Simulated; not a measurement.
# CsGeI3: structure and electronic properties, part 2 of 4

This session takes CsGeI3 and sets out to find the equilibrium cell, see whether it has a gap, which orbitals make up the states near it and how charge is shared and locate the band edges and the effective masses.

DFT r2SCAN, scalar-relativistic, plane waves, PAW. Earlier steps stand in the parts before.

## Step 3: Relaxing cell and atoms

input.yaml reads:

```yaml
crystal:
  lattice:
    - [4.1790992358, 2.4128040687, 3.5366]
    - [-4.1790992358, 2.4128040687, 3.5366]
    - [0.0, -4.8256081375, 3.5366]
  atoms:
    - { symbol: Cs, position: [0.01, 0.01, 0.01] }
    - { symbol: Ge, position: [0.53943, 0.53943, 0.53943] }
    - { symbol: I, position: [0.50693, 0.99874, 0.50693] }
    - { symbol: I, position: [0.50693, 0.50693, 0.99874] }
    - { symbol: I, position: [0.99874, 0.50693, 0.50693] }
basis:
  ecutwfc: 500
kpoints:
  mp_grid: { grid: [6, 6, 6] }
hamiltonian:
  xc: r2scan
scf:
  occupations: { method: gaussian, width: 0.02 }
output:
  forces: true
  stress: true
  eigenvalues: true
  write_density: true
  write_potential: true
  elf: true
  volumetric_format: npy
relax:
  adjacent_minimum: "off"
  f_tol: 0.005
  max_steps: 80
  cell: { stress_tol: 0.05 }
```

The run is started by

```sh
$ dft run input.yaml --threads 1 --pin off --max-ram 2560MiB --backend cpu --events-out ev --progress --plain --runs-dir out
```

Standard output:

```text
Warning: RAYON_NUM_THREADS=1 ignored (pool sized by the plan → 1); use --threads N
[... 11 set-up lines as earlier in the session ...]
Crystal: 5 atoms, lattice volume = 213.965 Å³
Basis set: ecut = 500 eV, 5431 PW (Γ), exchange–correlation on 180×180×180 points (64 copies of the dense FFT grid, shifted against one another)
Bands: 45, of which v1, the nominal top of the filled ones, is band 37 counted from 1 (36 counted from 0)
[... 2 set-up lines as earlier in the session ...]
k-points: 32 of 216 (time reversal used)
[... 13 set-up lines as earlier in the session ...]
SCF iter   1: F=—  HF=-32577.552221 eV  |F-HF|=—  |Δ(HF+E_count)|=         —  Δρ=3.09e-3  dr2=1.84e-2  dr2_τ=3.11e-3  ethr=1.77e-3  ⟨swp⟩=9.9  Hψ=6880  notcnv=0  defer=1
preconditioner: auto → Resta (q_TF=auto, 2.286 Å⁻¹)  ε∞=2.9  [insulator: Δε(μ)=0.902 eV  Ē_g=10.498 eV  σ=0.020 eV  W_gap=1.00  n_scr=32 (ndim 8)  ℏωp=14.4 eV  f_vac=0.098  D(μ)=0.00/eV (n_scr^D=0)  ε∞_Penn≈2.9]
SCF iter   2: F=—  HF=-32577.566402 eV  |F-HF|=—  |Δ(HF+E_count)|=   1.42e-2  Δρ=1.32e-3  dr2=3.44e-3  dr2_τ=1.07e-4  ethr=2.49e-5  ⟨swp⟩=3.2  Hψ=3423  notcnv=0  defer=62
SCF iter   3: F=—  HF=-32577.566452 eV  |F-HF|=—  |Δ(HF+E_count)|=   4.99e-5  Δρ=5.05e-4  dr2=3.96e-4  dr2_τ=3.04e-5  ethr=4.65e-6  ⟨swp⟩=3.0  Hψ=2719  notcnv=0  defer=62
SCF iter   4: F=—  HF=-32577.566589 eV  |F-HF|=—  |Δ(HF+E_count)|=   1.37e-4  Δρ=1.58e-4  dr2=3.66e-5  dr2_τ=3.07e-6  ethr=5.35e-7  ⟨swp⟩=2.0  Hψ=2046  notcnv=0  defer=62
SCF iter   5: F=—  HF=-32577.566600 eV  |F-HF|=—  |Δ(HF+E_count)|=   1.06e-5  Δρ=3.60e-5  dr2=2.60e-6  dr2_τ=7.69e-8  ethr=4.95e-8  ⟨swp⟩=2.0  Hψ=1991  notcnv=0  defer=62
SCF iter   6: F=—  HF=-32577.566602 eV  |F-HF|=—  |Δ(HF+E_count)|=   1.97e-6  Δρ=1.12e-5  dr2=3.24e-7  dr2_τ=1.06e-8  ethr=3.51e-9  ⟨swp⟩=2.0  Hψ=2562  notcnv=0  defer=62
SCF iter   7: F=-32577.566602 eV  HF=-32577.566602 eV  |F-HF|=1.68e-8  |Δ(HF+E_count)|=   2.12e-8  Δρ=2.81e-6  dr2=1.59e-8  dr2_τ=9.45e-10  ethr=1.35e-10  ⟨swp⟩=17.1  Hψ=11271  notcnv=0
SCF 1 converged in 7 iterations: F = -32577.566602 eV  dr2 = 1.59e-8
relax step   1: F+E_penalty+E_count = -32577.56660188 eV  Δ(F+E_penalty+E_count) = +0.000e0 eV  max|allowed force component| = 4.779e-2 eV/Å  Δτ_max = 0.0000 Å  P = +0.501 GPa  Ω = 213.965 Å³  (7 SCF iters, dr2 threshold 1.00e-7 eV, accepted)
Crystal: 5 atoms, lattice volume = 217.137 Å³
Basis set: ecut = 500 eV, 5515 PW (Γ), exchange–correlation on 180×180×180 points (64 copies of the dense FFT grid, shifted against one another)
Initial density: handed on by an earlier stage of this run
Initial wavefunctions: those handed on with the density
iter 1 solved again at ethr=3.79e-6 eV; its pass at ethr=3.10e-3 eV (dr2=2.80e-3 eV) is discarded
SCF iter   1: F=—  HF=-32577.566422 eV  |F-HF|=—  |Δ(HF+E_count)|=         —  Δρ=1.02e-3  dr2=2.87e-3  dr2_τ=5.05e-3  ethr=3.79e-6  ⟨swp⟩=2.9  Hψ=7750  notcnv=0
preconditioner: auto → Resta (q_TF=auto, 2.280 Å⁻¹)  ε∞=2.9  [insulator: Δε(μ)=0.989 eV  Ē_g=10.450 eV  σ=0.020 eV  W_gap=1.00  n_scr=32 (ndim 8)  ℏωp=14.3 eV  f_vac=0.104  D(μ)=0.00/eV (n_scr^D=0)  ε∞_Penn≈2.9]
SCF iter   2: F=—  HF=-32577.574749 eV  |F-HF|=—  |Δ(HF+E_count)|=   8.33e-3  Δρ=4.31e-4  dr2=3.48e-4  dr2_τ=5.98e-6  ethr=3.79e-6  ⟨swp⟩=2.8  Hψ=2376  notcnv=0
SCF iter   3: F=—  HF=-32577.574677 eV  |F-HF|=—  |Δ(HF+E_count)|=   7.27e-5  Δρ=1.44e-4  dr2=5.91e-5  dr2_τ=5.45e-7  ethr=4.70e-7  ⟨swp⟩=2.2  Hψ=2136  notcnv=0
SCF iter   4: F=—  HF=-32577.574678 eV  |F-HF|=—  |Δ(HF+E_count)|=   1.10e-6  Δρ=4.02e-5  dr2=4.85e-6  dr2_τ=6.89e-8  ethr=7.98e-8  ⟨swp⟩=2.0  Hψ=2144  notcnv=0
SCF iter   5: F=—  HF=-32577.574677 eV  |F-HF|=—  |Δ(HF+E_count)|=   9.53e-7  Δρ=1.71e-5  dr2=8.33e-7  dr2_τ=1.50e-8  ethr=6.56e-9  ⟨swp⟩=2.0  Hψ=2144  notcnv=0
SCF iter   6: F=-32577.574677 eV  HF=-32577.574677 eV  |F-HF|=3.89e-8  |Δ(HF+E_count)|=   3.00e-7  Δρ=4.37e-6  dr2=4.89e-8  dr2_τ=1.58e-9  ethr=6.76e-10  ⟨swp⟩=13.4  Hψ=10865  notcnv=0
SCF 2 converged in 6 iterations: F = -32577.574677 eV  dr2 = 4.89e-8
relax step   2: F+E_penalty+E_count = -32577.57467729 eV  Δ(F+E_penalty+E_count) = -8.075e-3 eV  max|allowed force component| = 6.694e-2 eV/Å  Δτ_max = 0.0198 Å  P = +0.220 GPa  Ω = 217.137 Å³  energy of the carried Pulay correction = -3.567e-4 eV  (6 SCF iters, dr2 threshold 5.00e-7 eV, accepted)
Crystal: 5 atoms, lattice volume = 221.756 Å³
Basis set: ecut = 500 eV, 5611 PW (Γ), exchange–correlation on 180×180×180 points (64 copies of the dense FFT grid, shifted against one another)
iter 1 solved again at ethr=2.27e-6 eV; its pass at ethr=3.10e-3 eV (dr2=1.68e-3 eV) is discarded
SCF iter   1: F=—  HF=-32577.560678 eV  |F-HF|=—  |Δ(HF+E_count)|=         —  Δρ=1.02e-3  dr2=1.67e-3  dr2_τ=8.58e-3  ethr=2.27e-6  ⟨swp⟩=3.0  Hψ=7861  notcnv=0
preconditioner: auto → Resta (q_TF=auto, 2.272 Å⁻¹)  ε∞=2.8  [insulator: Δε(μ)=1.093 eV  Ē_g=10.408 eV  σ=0.020 eV  W_gap=1.00  n_scr=32 (ndim 8)  ℏωp=14.1 eV  f_vac=0.114  D(μ)=0.00/eV (n_scr^D=0)  ε∞_Penn≈2.8]
SCF iter   2: F=—  HF=-32577.579956 eV  |F-HF|=—  |Δ(HF+E_count)|=   1.93e-2  Δρ=5.58e-4  dr2=6.71e-4  dr2_τ=4.33e-6  ethr=2.25e-6  ⟨swp⟩=3.1  Hψ=2572  notcnv=0
SCF iter   3: F=—  HF=-32577.579764 eV  |F-HF|=—  |Δ(HF+E_count)|=   1.92e-4  Δρ=1.24e-4  dr2=6.50e-5  dr2_τ=8.72e-7  ethr=9.07e-7  ⟨swp⟩=2.0  Hψ=1899  notcnv=0
SCF iter   4: F=—  HF=-32577.579733 eV  |F-HF|=—  |Δ(HF+E_count)|=   3.09e-5  Δρ=5.55e-5  dr2=6.80e-6  dr2_τ=1.64e-7  ethr=8.79e-8  ⟨swp⟩=2.0  Hψ=2144  notcnv=0
SCF iter   5: F=—  HF=-32577.579735 eV  |F-HF|=—  |Δ(HF+E_count)|=   1.55e-6  Δρ=2.64e-5  dr2=1.75e-6  dr2_τ=3.26e-8  ethr=9.19e-9  ⟨swp⟩=2.0  Hψ=2124  notcnv=0
SCF iter   6: F=-32577.579735 eV  HF=-32577.579735 eV  |F-HF|=4.74e-8  |Δ(HF+E_count)|=   4.00e-7  Δρ=6.61e-6  dr2=1.27e-7  dr2_τ=2.67e-9  ethr=3.79e-10  ⟨swp⟩=10.7  Hψ=11306  notcnv=0
SCF 3 converged in 6 iterations: F = -32577.579735 eV  dr2 = 1.27e-7
relax step   3: F+E_penalty+E_count = -32577.57973517 eV  Δ(F+E_penalty+E_count) = -5.058e-3 eV  max|allowed force component| = 2.997e-2 eV/Å  Δτ_max = 0.0216 Å  P = +0.013 GPa  Ω = 221.756 Å³  energy of the carried Pulay correction = -8.667e-4 eV  (6 SCF iters, dr2 threshold 2.80e-7 eV, accepted)
[... 11 lines left out ...]
relax step   4: F+E_penalty+E_count = -32577.58022189 eV  Δ(F+E_penalty+E_count) = -4.867e-4 eV  max|allowed force component| = 7.799e-3 eV/Å  Δτ_max = 0.0090 Å  P = +0.012 GPa  Ω = 222.945 Å³  energy of the carried Pulay correction = -9.962e-4 eV  (6 SCF iters, dr2 threshold 5.61e-8 eV, accepted)
[... 11 lines left out ...]
relax step   5: F+E_penalty+E_count = -32577.58035314 eV  Δ(F+E_penalty+E_count) = -1.313e-4 eV  max|allowed force component| = 4.717e-3 eV/Å  Δτ_max = 0.0020 Å  P = -0.004 GPa  Ω = 223.325 Å³  energy of the carried Pulay correction = -1.037e-3 eV  (6 SCF iters, dr2 threshold 1.06e-8 eV, accepted)
[... 13 lines left out ...]
relax step   6: F+E_penalty+E_count = -32577.58046375 eV  Δ(F+E_penalty+E_count) = -1.106e-4 eV  max|allowed force component| = 2.320e-3 eV/Å  Δτ_max = 0.0028 Å  P = -0.008 GPa  Ω = 223.419 Å³  energy of the carried Pulay correction = -1.048e-3 eV  (8 SCF iters, accepted)
Initial wavefunctions: pseudopotential atomic-orbital guess (no wavefunctions were taken with the density)
iter 1 solved again at ethr=4.87e-7 eV; its pass at ethr=3.10e-3 eV (dr2=3.60e-4 eV) is discarded
SCF iter   1: F=—  HF=-32577.580335 eV  |F-HF|=—  |Δ(HF+E_count)|=         —  Δρ=1.73e-4  dr2=1.52e-6  dr2_τ=1.31e-6  ethr=4.87e-7  ⟨swp⟩=3.6  Hψ=10683  notcnv=0
preconditioner: auto → Resta (q_TF=auto, 2.269 Å⁻¹)  ε∞=2.8  [insulator: Δε(μ)=1.159 eV  Ē_g=10.418 eV  σ=0.020 eV  W_gap=1.00  n_scr=32 (ndim 8)  ℏωp=14.1 eV  f_vac=0.118  D(μ)=0.00/eV (n_scr^D=0)  ε∞_Penn≈2.8]
SCF iter   2: F=—  HF=-32577.581519 eV  |F-HF|=—  |Δ(HF+E_count)|=   1.18e-3  Δρ=8.76e-5  dr2=4.11e-7  dr2_τ=6.05e-6  ethr=2.05e-9  ⟨swp⟩=2.2  Hψ=2313  notcnv=0
SCF iter   3: F=—  HF=-32577.581600 eV  |F-HF|=—  |Δ(HF+E_count)|=   8.12e-5  Δρ=1.39e-5  dr2=2.28e-8  dr2_τ=1.49e-7  ethr=5.56e-10  ⟨swp⟩=2.0  Hψ=2144  notcnv=0
SCF iter   4: F=—  HF=-32577.581602 eV  |F-HF|=—  |Δ(HF+E_count)|=   2.31e-6  Δρ=1.24e-6  dr2=2.55e-9  dr2_τ=1.86e-10  ethr=3.09e-11  ⟨swp⟩=2.0  Hψ=2145  notcnv=0
SCF iter   5: F=—  HF=-32577.581602 eV  |F-HF|=—  |Δ(HF+E_count)|=   5.04e-9  Δρ=2.91e-7  dr2=4.15e-10  dr2_τ=1.26e-11  ethr=3.45e-12  ⟨swp⟩=2.0  Hψ=2145  notcnv=0
SCF iter   6: F=—  HF=-32577.581602 eV  |F-HF|=—  |Δ(HF+E_count)|=  1.27e-10  Δρ=1.41e-7  dr2=9.78e-11  dr2_τ=4.69e-12  ethr=1.00e-12  ⟨swp⟩=2.1  Hψ=2108  notcnv=0
SCF iter   7: F=-32577.581602 eV  HF=-32577.581602 eV  |F-HF|=2.18e-11  |Δ(HF+E_count)|=  1.20e-10  Δρ=5.13e-8  dr2=9.03e-12  dr2_τ=5.38e-13  ethr=1.00e-12  ⟨swp⟩=8.2  Hψ=7438  notcnv=0
SCF 7 converged in 7 iterations: F = -32577.581602 eV  dr2 = 9.03e-12
relax step   7: F+E_penalty+E_count = -32577.58160243 eV  Δ(F+E_penalty+E_count) = -1.139e-3 eV  max|allowed force component| = 2.320e-3 eV/Å  Δτ_max = 0.0000 Å  P = -0.005 GPa  Ω = 223.419 Å³  stress off target by 7.32e-3 GPa  SCF on the basis re-selected at this cell (its energy is not comparable with the rows above)  (7 SCF iters)
basis re-selected at this cell: Δ(F+E_penalty+E_count) = -1.139e-3 eV, ΔP = +0.003 GPa vs the last step (what re-selecting the basis moved, of the pressure what is left beyond the Pulay correction that the steps carried, after the strain that the cell walked since its last selection, with what the two solves' SCF thresholds leave and, on support functions, any second-order correction that the steps lacked; it is no measure of the basis error at this ecutwfc). This SCF's stress stands 7.32e-3 GPa from its target on what of the cell is left free (relax.cell.stress_tol is 5.00e-2 GPa) and its largest allowed force component is 2.32e-3 eV/Å (relax.f_tol is 5.00e-3 eV/Å): within both
SCF converged after 7 iterations
Free energy (F): -32577.581602 eV
Harris-Foulkes:  -32577.581602 eV  (|F-HF|=2.18e-11)
Internal energy: -32577.581602 eV  (E = F + TS)
E sigma→0 (E₀):  -32577.581602 eV
Fermi energy:    5.165870 eV
--- Per-component energies (eV) ---
  E_band       = -1515.992416
  E_kinetic    = 815.474452
  E_local      = -10288.371536  (includes V_loc(G=0)·N_el)
  E_nonlocal   = 171.765939
  E_hartree    = 4994.785823
  E_xc         = -593.271911
  E_vxc        = -623.447014  (∫ρ·V_xc dr)
  E_paw        = -21637.324064  (= ΣΔE_a)
  E_vpaw       = -1616.449401  (= ΣTr[D̂ρ^β])
  E_aug_tail   = -0.000077  (compensation charges beyond the density's cutoff)
  E_vtau       = 35.463367  (kinetic-family band-sum trace: ∫τ·v_τ [+ j·A + Jᵃ·Aᵃ] dr)
  E_ewald      = -6039.823501
  E_core_change = -0.816728  (= ΣΔE_core)
  E_smearing   = -0.000000  (= −TS)
  E_closure    = -0.000000  (closes the sum)
  Σ components = -32577.581602   (vs F -32577.581602, Δ=0.00e0)
--- Forces (eV/Å), atoms counted from 1 ---
  atom   1  Cs    -0.00000000    -0.00000000     0.00232150
  atom   2  Ge    -0.00000000     0.00000000    -0.00033239
  atom   3  I     -0.00039038     0.00022539    -0.00066103
  atom   4  I      0.00000000    -0.00045078    -0.00066103
  atom   5  I      0.00039038     0.00022539    -0.00066103
  max |Σ_I F_I| component: 6.01e-6 eV/Å
--- Stress (GPa, compression-positive) ---
       -0.007325       0.000000      -0.000000
        0.000000      -0.007325      -0.000000
       -0.000000      -0.000000       0.000173
  P = ⅓ Tr σ = -0.0048 GPa (-0.048 kbar)
--- Band table (eV; the first three rows and the last of 32) ---
  k-point 0: bands = ["-41.1084", "-41.1078", "-41.1078", "-41.0624", "-41.0619", "-41.0619", "-41.0612", "-41.0612", "-41.0607", "-40.9405", "-40.9404", "-40.9404", "-40.9394", "-40.9394", "-40.9390", "-20.8873", "-20.8873", "-20.8681", "-20.8681", "-20.8592", "-17.6517", "-8.8604", "-7.8928", "-7.8928", "-4.1060", "-4.1041", "-4.1041", "-2.6563", "0.2488", "0.2488", "0.7137", "2.6160", "2.6160", "2.8037", "2.9285", "2.9285", "2.9426", "8.0077", "8.2726", "8.5873", "8.5873", "8.8637", "8.8637", "10.0464", "10.0464"]
  k-point 1: bands = ["-41.1083", "-41.1078", "-41.1078", "-41.0624", "-41.0619", "-41.0619", "-41.0612", "-41.0612", "-41.0607", "-40.9405", "-40.9404", "-40.9404", "-40.9394", "-40.9394", "-40.9390", "-20.8873", "-20.8872", "-20.8681", "-20.8681", "-20.8592", "-17.6515", "-8.8209", "-7.9410", "-7.8917", "-4.1039", "-4.1014", "-4.0958", "-2.7943", "0.2710", "0.2782", "1.0637", "2.5576", "2.5772", "2.7431", "2.7982", "2.8887", "2.9581", "8.2380", "8.3602", "8.6934", "8.8325", "8.8720", "9.1127", "9.6790", "10.0901"]
  k-point 2: bands = ["-41.1083", "-41.1079", "-41.1078", "-41.0623", "-41.0619", "-41.0618", "-41.0613", "-41.0612", "-41.0608", "-40.9405", "-40.9404", "-40.9404", "-40.9394", "-40.9393", "-40.9391", "-20.8873", "-20.8872", "-20.8681", "-20.8681", "-20.8592", "-17.6512", "-8.7253", "-8.0542", "-7.8897", "-4.0988", "-4.0959", "-4.0837", "-3.0180", "0.3395", "0.3417", "1.6615", "2.4329", "2.4786", "2.6140", "2.6652", "2.8330", "3.0820", "7.3305", "8.7360", "9.0736", "9.2910", "9.3911", "9.5823", "9.8367", "10.3287"]
  k-point 31: bands = ["-41.1082", "-41.1079", "-41.1079", "-41.0620", "-41.0619", "-41.0619", "-41.0613", "-41.0613", "-41.0609", "-40.9406", "-40.9404", "-40.9404", "-40.9393", "-40.9393", "-40.9392", "-20.8871", "-20.8871", "-20.8681", "-20.8681", "-20.8593", "-17.6498", "-8.3593", "-8.0954", "-8.0954", "-4.2471", "-4.1353", "-4.1314", "-4.1314", "1.4365", "1.5736", "1.5736", "2.2250", "2.2250", "3.3697", "3.3753", "3.3753", "4.5866", "5.7452", "6.1438", "6.1438", "8.7616", "9.6998", "9.7320", "9.7320", "10.9499"]
--- Relaxed structure (6 steps of the walk, 6 accepted, 1 SCFs on fresh bases) ---
  F+E_penalty+E_count = -32577.58160243 eV   max|allowed force component| = 2.320e-3 eV/Å   (the final SCF, on the basis selected at the relaxed cell)
  cell:  # Å, volume = 223.4195 Å³
    - [4.224941053926894, 2.439270854777966, 3.6131759037580524]
    - [-4.224941053926894, 2.439270854777966, 3.6131759037580524]
    - [-1.0726290177146036e-33, -4.878541709607014, 3.6131759037235667]
  atoms:
    - { symbol: Cs, position: [0.008795746726201583, 0.008795746726201583, 0.008795746726201583] }
    - { symbol: Ge, position: [0.54452661092286, 0.54452661092286, 0.54452661092286] }
    - { symbol: I, position: [0.5060341927750338, 0.9966392568008708, 0.5060341927750339] }
    - { symbol: I, position: [0.5060341927750338, 0.5060341927750338, 0.9966392568008711] }
    - { symbol: I, position: [0.9966392568008708, 0.5060341927750338, 0.5060341927750339] }
```

Run time: 7.6 min. Hardware: 1 thread of Arm Neoverse V2, shared host; peak memory 0.91 GiB.

Relaxation path:

```csv
step,E - E(step 1) (eV/cell),largest force component (eV/Å),pressure (GPa),volume (Å³)
1,0.0000,0.0478,0.50,213.96
2,-0.0081,0.0669,0.22,217.14
3,-0.0131,0.0300,0.01,221.76
4,-0.0136,0.0078,0.01,222.94
5,-0.0138,0.0047,0.00,223.32
6,-0.0139,0.0023,-0.01,223.42
7,-0.0150,0.0023,0.00,223.42
```

Step 1 is the start. Step 7 repeats the geometry before it on a plane-wave basis chosen anew for that cell, so its energy need not be comparable with the rows above.

Lengths and angles in the start's conventional setting:

|  | before | after | change |
| --- | --- | --- | --- |
| a (Å) | 8.358 | 8.450 | +1.1 % |
| b (Å) | 8.358 | 8.450 | +1.1 % |
| c (Å) | 10.610 | 10.840 | +2.2 % |
| volume (Å³/atom) | 42.79 | 44.68 | +4.4 % |
| shortest distance (Å) | 2.753 | 2.751 | -0.1 % |
| space group (0.01 Å) | R3m | R3m | same |

The run keeps the 6 symmetry operations of the start, so it could not have lowered the symmetry.

Axes a, b and c in the maps are those of this run's conventional cell (a, b, c = 8.450, 8.450, 10.840 Å).

Density in a lattice plane of the grid's cell (edges 8.45 and 10.84 Å, at 0.000 of the third edge), which holds Cs and Ge and I.

Ten even steps from '0' (-0.03 e/Å³) to '9' (50.26 e/Å³):
```
000000000000000000
000000000000000000
000000000000000000
000000000000000000
000000000000000000
000000000000000000
000000000000000000
000000000000000000
910000000000000001
100000000000000000
000000000000000000
000000000000000000
000000000000000000
000000000000000000
000000000000000000
000000000000000000
000000000000000000
000000000000000000
000000000100000000
000000001310000000
```
Columns run along the first of these edges and rows up along the second, over one cell in 18 and 20 even steps from the bottom left corner. Atoms in the plane (fractional): Cs at (0.00, 0.01), Ge at (1.00, 0.54), I at (0.50, 0.00).

ELF in the same plane.

Ten even steps from '0' (0.00) to '9' (0.89):
```
899502886468820599
996100588788500169
210000025652000001
000354100000145300
003788730003788730
014788961016988741
224788971017988742
234578861016887543
014323310001332341
145200000000000254
774124320002342147
321478861016887412
002788971017988720
003889861016898830
002788730003788720
000243100000134200
641000036763000014
998201688788610289
489602886368820698
049703973637930794
```
Columns run along the first of these edges and rows up along the second, over one cell in 18 and 20 even steps from the bottom left corner. Atoms in the plane (fractional): Cs at (0.00, 0.01), Ge at (1.00, 0.54), I at (0.50, 0.00).

Both are smooth fields of the valence electrons: close to the nuclei they are not physical.

Maxima of ELF outside the ion cores: 0.83 beside I, off the lines to its neighbours, 1.4 Å from I; 0.71 beside Ge, off the lines to its neighbours, 1.3 Å from Ge; 0.69 on the I–Ge line, 1.2 Å from I.

## Step 4: Relaxation repeated from the new cell

input.yaml reads:

```yaml
crystal:
  lattice:
    - [4.2249410539, 2.4392708548, 3.6131759038]
    - [-4.2249410539, 2.4392708548, 3.6131759038]
    - [0.0, -4.8785417096, 3.6131759037]
  atoms:
    - { symbol: Cs, position: [0.0087957467, 0.0087957467, 0.0087957467] }
    - { symbol: Ge, position: [0.5445266109, 0.5445266109, 0.5445266109] }
    - { symbol: I, position: [0.5060341928, 0.9966392568, 0.5060341928] }
    - { symbol: I, position: [0.5060341928, 0.5060341928, 0.9966392568] }
    - { symbol: I, position: [0.9966392568, 0.5060341928, 0.5060341928] }
basis:
  ecutwfc: 500
kpoints:
  mp_grid: { grid: [6, 6, 6] }
hamiltonian:
  xc: r2scan
scf:
  occupations: { method: gaussian, width: 0.02 }
output:
  forces: true
  stress: true
  eigenvalues: true
relax:
  adjacent_minimum: "off"
  f_tol: 0.005
  max_steps: 80
  cell: { stress_tol: 0.05 }
```

The run is started by

```sh
$ dft run input.yaml --threads 1 --pin off --max-ram 2560MiB --backend cpu --events-out ev --progress --plain --runs-dir out
```

Standard output, cut to the lines that bear on the results:

```text
Warning: RAYON_NUM_THREADS=1 ignored (pool sized by the plan → 1); use --threads N
[...]
[... 5 set-up lines as earlier in the session ...]
[...]
Crystal: 5 atoms, lattice volume = 223.419 Å³
[...]
    - [-4.224941053917783, 2.439270854765046, 3.6131759037833335]
    - [0.0, -4.8785417096041535, 3.6131759037333335]
  atoms:
    - { symbol: Cs, position: [0.008795746700000003, 0.008795746700000003, 0.0087957467] }
    - { symbol: Ge, position: [0.5445266109000002, 0.5445266109000002, 0.5445266109000001] }
    - { symbol: I, position: [0.5060341928000001, 0.9966392568000001, 0.5060341928000001] }
    - { symbol: I, position: [0.5060341928000002, 0.5060341928000002, 0.9966392568] }
    - { symbol: I, position: [0.9966392568000001, 0.5060341928000001, 0.5060341928000001] }
```

Run time: 2.2 min. Hardware: 1 thread of Arm Neoverse V2, shared host; peak memory 0.9 GiB.

The steps of the relaxation:

```csv
step,E - E(step 1) (eV/cell),largest force component (eV/Å),pressure (GPa),volume (Å³)
1,0.0000,0.0023,0.00,223.42
2,0.0000,0.0023,0.00,223.42
```

Step 1 is the start. Step 2 repeats the geometry before it on a plane-wave basis chosen anew for that cell, so its energy need not be comparable with the rows above.

Lengths and angles in the start's conventional setting:

|  | before | after | change |
| --- | --- | --- | --- |
| a (Å) | 8.450 | 8.450 | 0.0 % |
| b (Å) | 8.450 | 8.450 | 0.0 % |
| c (Å) | 10.840 | 10.840 | 0.0 % |
| volume (Å³/atom) | 44.68 | 44.68 | 0.0 % |
| shortest distance (Å) | 2.751 | 2.751 | 0.0 % |
| space group (0.01 Å) | R3m | R3m | same |

The run keeps the 6 symmetry operations of the start, so it could not have lowered the symmetry.

(Continued in part 3 of 4.)
